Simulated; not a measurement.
# Molecular dynamics of Li9Ta2O10

Input file:

```yaml
accuracy: low
crystal:
  lattice:
    - [-9.771343, 0.0, 0.0]
    - [0.0, -4.035533, 0.0]
    - [-1.870757, 0.0, 5.537468]
  atoms:
    - { symbol: Li, position: [0.24896399, 0.55503453, 0.66732855] }
    - { symbol: Li, position: [0.21543536, 0.56094727, 0.17116121] }
    - { symbol: Li, position: [0.53212057, 0.51788113, 0.48440412] }
    - { symbol: Li, position: [0.80971218, 0.5219953, 0.83087704] }
    - { symbol: Li, position: [0.78839428, 0.50166781, 0.36709002] }
    - { symbol: Ta, position: [0.52458133, 0.58585038, 0.00391775] }
    - { symbol: O, position: [0.35936826, 0.53258553, 0.87747107] }
    - { symbol: O, position: [0.38343871, 0.50914831, 0.33797172] }
    - { symbol: O, position: [0.01227353, 0.49858665, 0.02753299] }
    - { symbol: O, position: [0.65279792, 0.51040871, 0.69632239] }
    - { symbol: O, position: [0.67650648, 0.52454248, 0.15111002] }
    - { symbol: Li, position: [0.72168984, -0.00118574, 0.15028929] }
    - { symbol: Li, position: [0.04440738, 0.03667807, 0.5382703] }
    - { symbol: Li, position: [0.31389591, 0.07323033, 0.90287671] }
    - { symbol: Li, position: [0.30160078, 0.04241685, 0.34230989] }
    - { symbol: Ta, position: [0.01248028, 0.00702568, 0.01444923] }
    - { symbol: O, position: [0.90489474, -0.03544401, 0.83612262] }
    - { symbol: O, position: [0.85907667, 0.03977335, 0.3241131] }
    - { symbol: O, position: [0.52595095, 0.05411931, 0.0179374] }
    - { symbol: O, position: [0.18299469, 0.04796047, 0.70971105] }
    - { symbol: O, position: [0.15735005, 0.02282364, 0.19142678] }
basis:
  ecutwfc: 420.0
kpoints:
  mp_grid: { grid: [1, 3, 2] }
hamiltonian:
  xc: pbe
scf:
  occupations: { method: fermi_dirac, width: 0.05 }
  lower_state_search: "off"
md:
  timestep: 1.5
  n_steps: 180
  ensemble: nvt_nose_hoover
  temperature: 800.0
  initial_velocities: maxwell_boltzmann
  seed: 690911
  nose_hoover: { tau: 100.0, chain_length: 3 }
```

Launched with:

```bash
$ dft run input.yaml --threads 1 --pin off --max-ram 3072MiB --backend cpu --events-out ev --progress --plain --runs-dir out
```

It goes on from the last frame of an earlier run, with new velocities.

Output, in part (step lines):

```
md step     0: t =     0.00 fs  T =   800.0 K  F+E_penalty+E_count = -27401.24029228 eV  E_kin = 2.068160 eV  conserved = -27399.17213230 eV  (15 SCF iters)
md step     1: t =     1.50 fs  T =   827.3 K  F+E_penalty+E_count = -27401.31212949 eV  E_kin = 2.138668 eV  conserved = -27399.17345762 eV  (13 SCF iters)
md step     2: t =     3.00 fs  T =   878.9 K  F+E_penalty+E_count = -27401.44861035 eV  E_kin = 2.272103 eV  conserved = -27399.17646111 eV  (14 SCF iters)
md step     3: t =     4.50 fs  T =   937.4 K  F+E_penalty+E_count = -27401.60297424 eV  E_kin = 2.423271 eV  conserved = -27399.17950582 eV  (14 SCF iters)
md step     4: t =     6.00 fs  T =   984.2 K  F+E_penalty+E_count = -27401.72609186 eV  E_kin = 2.544258 eV  conserved = -27399.18128594 eV  (14 SCF iters)
md step     5: t =     7.50 fs  T =  1007.2 K  F+E_penalty+E_count = -27401.78631730 eV  E_kin = 2.603693 eV  conserved = -27399.18145219 eV  (8 SCF iters)
md step     6: t =     9.00 fs  T =  1003.2 K  F+E_penalty+E_count = -27401.77587669 eV  E_kin = 2.593351 eV  conserved = -27399.18042465 eV  (6 SCF iters)
md step     7: t =    10.50 fs  T =   976.2 K  F+E_penalty+E_count = -27401.70577083 eV  E_kin = 2.523591 eV  conserved = -27399.17887583 eV  (7 SCF iters)
[... lines left out ...]
md step   180: t =   270.00 fs  T =   723.2 K  F+E_penalty+E_count = -27400.97539446 eV  E_kin = 1.869628 eV  conserved = -27399.17474686 eV  (14 SCF iters)
```

The steps, from the saved trajectory:

| time (fs) | T (K) | potential energy less start (eV) | conserved less start (meV/atom) |
| --- | --- | --- | --- |
| 0.0 | 800 | 0.000 | 0.00 |
| 9.0 | 1003 | -0.536 | -0.39 |
| 18.0 | 745 | 0.128 | -0.13 |
| 27.0 | 662 | 0.336 | -0.14 |
| 36.0 | 786 | 0.016 | -0.15 |
| 45.0 | 959 | -0.436 | -0.24 |
| 54.0 | 865 | -0.200 | -0.24 |
| 63.0 | 591 | 0.502 | -0.10 |
| 72.0 | 692 | 0.237 | -0.15 |
| 81.0 | 905 | -0.314 | -0.33 |
| 90.0 | 722 | 0.163 | -0.06 |
| 99.0 | 887 | -0.269 | -0.34 |
| 108.0 | 712 | 0.184 | -0.17 |
| 117.0 | 591 | 0.498 | -0.12 |
| 126.0 | 801 | -0.038 | -0.26 |
| 135.0 | 799 | -0.019 | -0.15 |
| 144.0 | 861 | -0.167 | -0.23 |
| 153.0 | 821 | -0.045 | -0.16 |
| 162.0 | 808 | 0.004 | -0.11 |
| 171.0 | 1021 | -0.528 | -0.24 |
| 180.0 | 986 | -0.420 | -0.18 |
| 189.0 | 925 | -0.258 | -0.19 |
| 198.0 | 889 | -0.166 | -0.21 |
| 207.0 | 775 | 0.127 | -0.17 |
| 216.0 | 725 | 0.255 | -0.14 |
| 225.0 | 727 | 0.249 | -0.18 |
| 234.0 | 813 | 0.030 | -0.16 |
| 243.0 | 900 | -0.194 | -0.24 |
| 252.0 | 801 | 0.062 | -0.17 |
| 261.0 | 725 | 0.258 | -0.19 |
| 270.0 | 723 | 0.265 | -0.12 |

The run went to its last step. The conserved energy stayed within 0.44 meV per atom of its start (net change -0.12 meV per atom), so the integration is sound. A run of 0.27 ps of so small a system gives no equilibrium averages. Limits of this set-up: coarse k mesh, odd electron count without spin, low accuracy level.

Mean squared displacements from the first frame to the last, about the centre of mass: Li 0.15 Å², Ta 0.15 Å², O 0.11 Å².

Last frame:

```xyz
21
Lattice="-9.7713 0.0000 0.0000 0.0000 -4.0355 0.0000 -1.8708 0.0000 5.5375" Properties=species:S:1:pos:R:3
Li -3.584 -2.186 3.710
Li -2.468 -2.320 1.081
Li -5.941 -1.810 2.946
Li -9.731 -2.143 4.791
Li -8.510 -2.163 2.253
Ta -5.177 -2.038 0.225
O -5.168 -1.883 4.900
O -4.219 -2.060 1.973
O 0.043 -2.221 -0.219
O -7.672 -2.188 3.962
O -6.944 -2.105 0.999
Li -7.067 -0.155 0.591
Li -0.879 -0.025 2.502
Li -4.769 -0.064 5.374
Li -3.793 -0.073 2.023
Ta -0.152 -0.325 -0.167
O -10.117 -0.362 4.279
O -9.177 -0.307 1.771
O -5.084 -0.081 0.412
O -3.336 -0.157 4.036
O -1.858 -0.057 1.216
```

Time of the run: 8.6 min on 1 thread of Intel(R) Xeon(R) Platinum 8488C (Sapphire Rapids), on a shared host, peak memory 0.54 GiB.
